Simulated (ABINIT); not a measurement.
# In3As (Pm-3m) in ABINIT: a series of runs

The runs below take In3As through band structure, equation of state, with PBEsol, LDA.

Program: ABINIT 10.8.3 (patched build). These are calculated values, not measurements. Logs are shortened: lines on timing, memory, paths and dates and some standing lists are left out, and cuts for length are marked. The log counts tension as positive stress, the text compression.

### 1 Starting point

It takes space group Pm-3m (No. 221, cubic). The conventional cell has a = 4.672 Å, b = 4.672 Å, c = 4.672 Å, α = 90.00°, β = 90.00°, γ = 90.00°. Around In (site symmetry 4/mmm) lie 8 In at 3.30 Å and 4 As at 3.30 Å. Around As (site symmetry m-3m) lie 12 In at 3.30 Å.

The cell comes from a database or a generator and needn't be the stable form of this composition.

### 2 Band structure, PBEsol

Contents of run.abi:

```
# Datasets: ground state, then fixed potential
ndtset 2

# Pseudopotentials
pp_dirpath "./"
pseudos "In.upf, As.upf"

# Structure
acell 8.8281976316 8.8281976316 8.8281976316
rprim
     1.0000000000     0.0000000000     0.0000000000
     0.0000000000     1.0000000000     0.0000000000
     0.0000000000     0.0000000000     1.0000000000
ntypat 2
znucl 49 33
natom 4
typat 1 1 1 2
xred
     0.5000000000     0.5000000000     0.0000000000
     0.5000000000     0.0000000000     0.5000000000
     0.0000000000     0.5000000000     0.5000000000
     0.0000000000     0.0000000000     0.0000000000

# Plane-wave basis
ecut 42.0

# Exchange and correlation
ixc -116133

# Bands and occupations
occopt 3
tsmear 0.00183747

# SCF cycle
nstep 100

# Output
iomode 3
prtwf 0
prteig 0
prtebands 0
prtden1 1

# Dataset 1
kptopt1 1
ngkpt1 6 6 6
nshiftk1 1
shiftk1 0.0 0.0 0.0
nband1 33
tolvrs1 1.0e-10

# Dataset 2: bands along G-X-M-G-R-X
iscf2 -2
getden2 1
nband2 39
nbdbuf2 4
tolwfr2 1.0e-11
kptopt2 -5
ndivsm2 6
prteig2 1
prtvol2 -3
kptbounds2
     0.0000000000     0.0000000000     0.0000000000
     0.0000000000     0.5000000000     0.0000000000
     0.5000000000     0.5000000000     0.0000000000
     0.0000000000     0.0000000000     0.0000000000
     0.5000000000     0.5000000000     0.5000000000
     0.0000000000     0.5000000000     0.0000000000
```

Potentials or basis: PseudoDojo NC SR PBEsol v0.4.1 standard.

Started as:

```console
abinit run.abi > log 2>&1
```

run.abo:

```text
.Version 10.8.3 of ABINIT
 DATASET    1 : space group Pm -3 m (#221); Bravais cP (primitive cubic)
================================================================================
 Values of the parameters that define the memory need for DATASET  1.
     intxc =       0    ionmov =       0      iscf =       7    lmnmax =       6
     lnmax =       6     mgfft =      54  mpssoang =       3    mqgrid =    3001
     natom =       4  nloc_mem =       1    nspden =       1   nspinor =       1
    nsppol =       1      nsym =      48    n1xccc =    2501    ntypat =       2
    occopt =       3   xclevel =       2
       mpw =        8974          nfft =      157464          nkpt =          20
================================================================================
================================================================================

 DATASET    2 : space group Pm -3 m (#221); Bravais cP (primitive cubic)
================================================================================
 Values of the parameters that define the memory need for DATASET  2.
     intxc =       0    ionmov =       0      iscf =      -2    lmnmax =       6
     lnmax =       6     mgfft =      54  mpssoang =       3    mqgrid =    3001
     natom =       4  nloc_mem =       1    nspden =       1   nspinor =       1
    nsppol =       1      nsym =      48    n1xccc =    2501    ntypat =       2
    occopt =       3   xclevel =       2
       mpw =        8980          nfft =      157464          nkpt =          39
================================================================================
================================================================================

--------------------------------------------------------------------------------
------------- Echo of variables that govern the present computation ------------
--------------------------------------------------------------------------------
 -outvars: echo values of preprocessed input variables --------
            acell      8.8281976316E+00  8.8281976316E+00  8.8281976316E+00 Bohr
              amu      1.14820000E+02  7.49215900E+01
             ecut      4.20000000E+01 Hartree
           getden1          0
           getden2          1
             iscf1          7
             iscf2         -2
              ixc     -116133
           jdtset        1    2
           kptopt1          1
           kptopt2         -5
         kptrlatt        6    0    0      0    6    0      0    0    6
          kptrlen1     5.29691858E+01
          kptrlen2     3.00000000E+01
            natom           4
            nband1         33
            nband2         39
           nbdbuf1          0
           nbdbuf2          4
           ndtset           2
           ndivsm1          0
           ndivsm2          6
            ngfft          54      54      54
             nkpt1         20
             nkpt2         39
            nstep         100
             nsym          48
           ntypat           2
           occopt           3
        prtebands           0
           prteig1          0
           prteig2          1
           prtvol1          0
           prtvol2         -3
            prtwf           0
           shiftk1     0.00000000E+00  0.00000000E+00  0.00000000E+00
           shiftk2     5.00000000E-01  5.00000000E-01  5.00000000E-01
          spgroup         221
           tolvrs1     1.00000000E-10
           tolvrs2     0.00000000E+00
           tolwfr1     0.00000000E+00
           tolwfr2     1.00000000E-11
           tsmear      1.83747000E-03 Hartree
            typat      1  1  1  2
           xangst      2.3358404984E+00  2.3358404984E+00  0.0000000000E+00
                       2.3358404984E+00  0.0000000000E+00  2.3358404984E+00
                       0.0000000000E+00  2.3358404984E+00  2.3358404984E+00
                       0.0000000000E+00  0.0000000000E+00  0.0000000000E+00
            xcart      4.4140988158E+00  4.4140988158E+00  0.0000000000E+00
                       4.4140988158E+00  0.0000000000E+00  4.4140988158E+00
                       0.0000000000E+00  4.4140988158E+00  4.4140988158E+00
[... 215 lines left out ...]
 Angles (23,13,12)=  9.00000000E+01  9.00000000E+01  9.00000000E+01 degrees

 getcut: wavevector=  0.0000  0.0000  0.0000  ngfft=  54  54  54
         ecut(hartree)=     42.000   => boxcut(ratio)=   2.09668
--------------------------------------------------------------------------------

================================================================================
 Non-SCF case, kpt    1 (  0.00000  0.00000  0.00000), residuals and eigenvalues=
  3.32E-12  5.24E-12  4.66E-12  4.86E-12  3.81E-12  2.81E-12  6.56E-12  6.02E-12
  6.09E-12  4.61E-12  9.85E-12  5.51E-12  4.30E-12  6.83E-12  4.47E-12  4.32E-12
  5.63E-12  3.80E-12  5.78E-12  3.17E-12  8.57E-12  5.40E-12  7.91E-12  9.77E-12
  5.08E-12  5.62E-12  6.90E-12  7.35E-12  5.12E-12  9.50E-12  4.45E-12  8.27E-12
  5.65E-12  8.87E-12  7.42E-12  1.50E-10  1.81E-10  2.77E-12  8.35E-12
 -1.0882E+00 -1.0882E+00 -1.0881E+00 -1.0881E+00 -1.0881E+00 -3.2265E-01
 -3.2199E-01 -3.2199E-01 -3.2199E-01 -3.1532E-01 -3.1532E-01 -3.0932E-01
 -3.0932E-01 -3.0932E-01 -3.0750E-01 -3.0750E-01 -3.0326E-01 -3.0243E-01
 -3.0243E-01 -3.0243E-01 -1.9684E-01 -1.5427E-02  1.0974E-01  1.0974E-01
  1.0974E-01  1.4455E-01  1.4455E-01  2.9158E-01  2.9158E-01  2.9158E-01
  3.8227E-01  3.8227E-01  3.8227E-01  4.3411E-01  4.8246E-01  4.8246E-01
  4.8246E-01  4.8601E-01  4.8601E-01
 Non-SCF case, kpt    2 (  0.00000  0.08333  0.00000), residuals and eigenvalues=
[... 479 lines left out ...]
  5.2250E-01  5.4437E-01  5.6551E-01
 Non-SCF case, kpt   39 (  0.00000  0.50000  0.00000), residuals and eigenvalues=
  4.61E-12  6.35E-12  3.97E-12  4.49E-12  3.66E-12  4.11E-12  8.95E-12  6.04E-12
  4.10E-12  5.25E-12  8.20E-12  1.36E-12  2.27E-12  5.19E-12  6.33E-12  3.99E-12
  4.70E-12  5.70E-12  4.89E-12  4.90E-12  4.82E-12  4.70E-12  9.49E-12  6.36E-12
  2.71E-12  6.22E-12  8.11E-12  6.14E-12  3.49E-12  9.20E-12  6.52E-12  8.86E-12
  7.27E-12  5.17E-12  3.37E-12  6.42E-12  2.57E-06  1.15E-06  6.12E-04
 -1.0882E+00 -1.0881E+00 -1.0881E+00 -1.0881E+00 -1.0881E+00 -3.2119E-01
 -3.1744E-01 -3.1434E-01 -3.1404E-01 -3.1404E-01 -3.1240E-01 -3.1240E-01
 -3.1208E-01 -3.1118E-01 -3.1012E-01 -3.0888E-01 -3.0888E-01 -3.0763E-01
 -3.0665E-01 -3.0242E-01 -1.7360E-01 -6.9199E-02  5.4561E-02  1.5691E-01
  1.5691E-01  1.6973E-01  2.1304E-01  2.1304E-01  2.1551E-01  2.6830E-01
  3.8659E-01  3.8671E-01  3.8671E-01  4.0747E-01  4.4797E-01  4.4797E-01
  5.1214E-01  5.3242E-01  5.6427E-01

--- !ResultsGS
iteration_state: {dtset: 2, }
comment   : Summary of ground state results
lattice_vectors:
- [  8.8281976,   0.0000000,   0.0000000, ]
- [  0.0000000,   8.8281976,   0.0000000, ]
- [  0.0000000,   0.0000000,   8.8281976, ]
lattice_lengths: [   8.82820,    8.82820,    8.82820, ]
lattice_angles: [ 90.000,  90.000,  90.000, ] # degrees, (23, 13, 12)
lattice_volume:   6.8804389E+02
convergence: {deltae:  0.000E+00, res2:  0.000E+00, residm:  9.991E-12, diffor:  0.000E+00, }
etotal    :  -3.04813373E+02
entropy   :   0.00000000E+00
fermie    :   2.13576835E-01
cartesian_stress_tensor: null
pressure_GPa: null
xred      :
- [  5.0000E-01,   5.0000E-01,   0.0000E+00, In]
- [  5.0000E-01,   0.0000E+00,   5.0000E-01, In]
- [  0.0000E+00,   5.0000E-01,   5.0000E-01, In]
- [  0.0000E+00,   0.0000E+00,   0.0000E+00, As]
cartesian_forces: null
force_length_stats: {min: null, max: null, mean: null, }
...

 Integrated electronic density in atomic spheres:
 ------------------------------------------------
 Atom  Sphere_radius  Integrated_density
    1        2.00000          9.90795617
    2        2.00000          9.90795617
    3        2.00000          9.90795617
    4        2.00000         12.22116209
================================================================================

 ----iterations are completed or convergence reached----

 Mean square residual over all n,k,spin=   62.288E-13; max=  99.907E-13
 reduced coordinates (array xred) for    4 atoms
       0.500000000000      0.500000000000      0.000000000000
       0.500000000000      0.000000000000      0.500000000000
       0.000000000000      0.500000000000      0.500000000000
       0.000000000000      0.000000000000      0.000000000000

 cartesian coordinates (angstrom) at end:
    1      2.33584049841062     2.33584049841062     0.00000000000000
    2      2.33584049841062     0.00000000000000     2.33584049841062
    3      0.00000000000000     2.33584049841062     2.33584049841062
    4      0.00000000000000     0.00000000000000     0.00000000000000
 length scales=  8.828197631600  8.828197631600  8.828197631600 bohr
              =  4.671680996821  4.671680996821  4.671680996821 angstroms
 Eigenvalues (hartree) for nkpt=  39  k points:
 kpt#   1, nband= 39, wtk=  1.00000, kpt=  0.0000  0.0000  0.0000 (reduced coord)
  -1.08815   -1.08815   -1.08813   -1.08813   -1.08813   -0.32265   -0.32199   -0.32199
  -0.32199   -0.31532   -0.31532   -0.30932   -0.30932   -0.30932   -0.30750   -0.30750
  -0.30326   -0.30243   -0.30243   -0.30243   -0.19684   -0.01543    0.10974    0.10974
   0.10974    0.14455    0.14455    0.29158    0.29158    0.29158    0.38227    0.38227
   0.38227    0.43411    0.48246    0.48246    0.48246    0.48601    0.48601
 kpt#   2, nband= 39, wtk=  1.00000, kpt=  0.0000  0.0833  0.0000 (reduced coord)
  -1.08815   -1.08815   -1.08813   -1.08813   -1.08813   -0.32239   -0.32194   -0.32170
  -0.32170   -0.31528   -0.31512   -0.30937   -0.30935   -0.30935   -0.30769   -0.30750
  -0.30342   -0.30279   -0.30279   -0.30243   -0.19567   -0.01817    0.09376    0.11169
   0.11169    0.14575    0.16616    0.28608    0.28873    0.28873    0.36854    0.37561
   0.37561    0.44233    0.48364    0.48977    0.49677    0.49677    0.50376
 kpt#   3, nband= 39, wtk=  1.00000, kpt=  0.0000  0.1667  0.0000 (reduced coord)
  -1.08815   -1.08815   -1.08813   -1.08813   -1.08813   -0.32180   -0.32166   -0.32086
  -0.32086   -0.31517   -0.31455   -0.30951   -0.30944   -0.30944   -0.30823   -0.30748
  -0.30389   -0.30383   -0.30383   -0.30243   -0.19228   -0.02649    0.07484    0.11743
   0.11743    0.14925    0.20036    0.27553    0.27876    0.27876    0.34152    0.36647
[... 203 lines left out ...]
   0.13529    0.15886    0.18887    0.27237    0.27286    0.29655    0.30727    0.34662
   0.39911    0.43102    0.43839    0.45688    0.53139    0.57103    0.58714
 kpt#  38, nband= 39, wtk=  1.00000, kpt=  0.0625  0.5000  0.0625 (reduced coord)
  -1.08815   -1.08815   -1.08814   -1.08814   -1.08813   -0.32091   -0.31730   -0.31436
  -0.31433   -0.31413   -0.31263   -0.31213   -0.31189   -0.31105   -0.31043   -0.30879
  -0.30865   -0.30776   -0.30662   -0.30277   -0.17250   -0.06707    0.04986    0.15038
   0.15308    0.16607    0.18532    0.23442    0.24451    0.27662    0.35405    0.37691
   0.38972    0.42435    0.43669    0.45021    0.52250    0.54437    0.56551
 kpt#  39, nband= 39, wtk=  1.00000, kpt=  0.0000  0.5000  0.0000 (reduced coord)
  -1.08815   -1.08815   -1.08814   -1.08814   -1.08813   -0.32119   -0.31744   -0.31434
  -0.31404   -0.31404   -0.31240   -0.31240   -0.31208   -0.31118   -0.31012   -0.30888
  -0.30888   -0.30763   -0.30665   -0.30242   -0.17360   -0.06920    0.05456    0.15691
   0.15691    0.16973    0.21304    0.21304    0.21551    0.26830    0.38659    0.38671
   0.38671    0.40747    0.44797    0.44797    0.51214    0.53242    0.56427

== END DATASET(S) ==============================================================
================================================================================

 -outvars: echo values of variables after computation  --------
            acell      8.8281976316E+00  8.8281976316E+00  8.8281976316E+00 Bohr
           etotal1    -3.0481337338E+02
            fcart1    -0.0000000000E+00 -0.0000000000E+00 -0.0000000000E+00
                      -0.0000000000E+00 -0.0000000000E+00 -0.0000000000E+00
                      -0.0000000000E+00 -0.0000000000E+00 -0.0000000000E+00
                      -0.0000000000E+00 -0.0000000000E+00 -0.0000000000E+00
           strten1     8.0163048497E-05  8.0163048497E-05  8.0163048497E-05
                       0.0000000000E+00  0.0000000000E+00  0.0000000000E+00
           xangst      2.3358404984E+00  2.3358404984E+00  0.0000000000E+00
                       2.3358404984E+00  0.0000000000E+00  2.3358404984E+00
                       0.0000000000E+00  2.3358404984E+00  2.3358404984E+00
                       0.0000000000E+00  0.0000000000E+00  0.0000000000E+00
             xred      5.0000000000E-01  5.0000000000E-01  0.0000000000E+00
                       5.0000000000E-01  0.0000000000E+00  5.0000000000E-01
                       0.0000000000E+00  5.0000000000E-01  5.0000000000E-01
                       0.0000000000E+00  0.0000000000E+00  0.0000000000E+00
 Calculation completed.
```

Wall time 10 min (1 thread of Arm Neoverse V2, shared host); peak memory 0.28 GiB.

What came out:

```
Free energy                                           : -8294.3944 eV
Pressure                                              : -2.4 GPa
Band gap on the k mesh                                : none (metal or under the smearing width)
Valence electrons inside the program's atomic spheres : In 9.91; As 12.22
```

Levels at the corners of the path, in eV from the Fermi level:
| point | band 25 | band 26 | band 27 | band 28 | band 29 | band 30 |
| --- | --- | --- | --- | --- | --- | --- |
| Γ | -2.83 | -1.88 | -1.88 | 2.12 | 2.12 | 2.12 |
| X | -1.54 | -1.19 | -0.01 | -0.01 | 0.05 | 1.49 |
| M | -0.72 | -0.37 | 0.47 | 0.47 | 1.78 | 1.97 |
| Γ | -2.83 | -1.88 | -1.88 | 2.12 | 2.12 | 2.12 |
| R | -3.92 | -3.92 | -3.92 | -3.34 | 4.74 | 4.74 |
| X | -1.54 | -1.19 | -0.01 | -0.01 | 0.05 | 1.49 |

Caveat: spin-orbit coupling is left out, which moves the levels of the heavy elements.

### 3 Equation of state, LDA

Contents of run.abi:

```
# Datasets: one volume each
ndtset 7
getwfk -1
scalecart1 3*0.9795861087
scalecart2 3*0.9864848297
scalecart3 3*0.9932883884
scalecart4 3*1.0000000000
scalecart5 3*1.0066227096
scalecart6 3*1.0131594038
scalecart7 3*1.0196128224

# Pseudopotentials
pp_dirpath "./"
pseudos "In.LDA_PW-JTH.xml, As.LDA_PW-JTH.xml"

# Structure
acell 8.8281976316 8.8281976316 8.8281976316
rprim
     1.0000000000     0.0000000000     0.0000000000
     0.0000000000     1.0000000000     0.0000000000
     0.0000000000     0.0000000000     1.0000000000
ntypat 2
znucl 49 33
natom 4
typat 1 1 1 2
xred
     0.5000000000     0.5000000000     0.0000000000
     0.5000000000     0.0000000000     0.5000000000
     0.0000000000     0.5000000000     0.5000000000
     0.0000000000     0.0000000000     0.0000000000

# Plane-wave basis
ecut 22.0
pawecutdg 44.0

# k points
kptopt 1
ngkpt 6 6 6
nshiftk 1
shiftk 0.0 0.0 0.0

# Exchange and correlation
ixc 7

# Bands and occupations
nband 33
occopt 3
tsmear 0.00183747

# SCF cycle
nstep 100
tolvrs 1.0e-9

# Output
iomode 3
prtwf 1
prtden 0
prteig 0
prtebands 0
```

Potentials or basis: JTH PAW LDA v2.0.

Started as:

```console
abinit run.abi > log 2>&1
```

It took 7.4 min on 1 thread of Arm Neoverse V2, shared host; peak memory 0.19 GiB.

Results (log left out):

```yaml
Equilibrium_volume: "23.41 Å³/atom (rough: see the caveat)"
Bulk_modulus: 55 GPa (rough)
```

Energy against volume, from the lowest point:
```
volume (Å³/atom)  energy (meV/atom)
          23.960               0.00
          24.470               5.45
          24.980              13.79
          25.489              24.69
          25.999              37.87
          26.509              53.00
          27.019              69.85
```

Caveat: pressures at fixed basis lie under the slope of the energies; the minimum lies near or beyond the end of the volumes run.
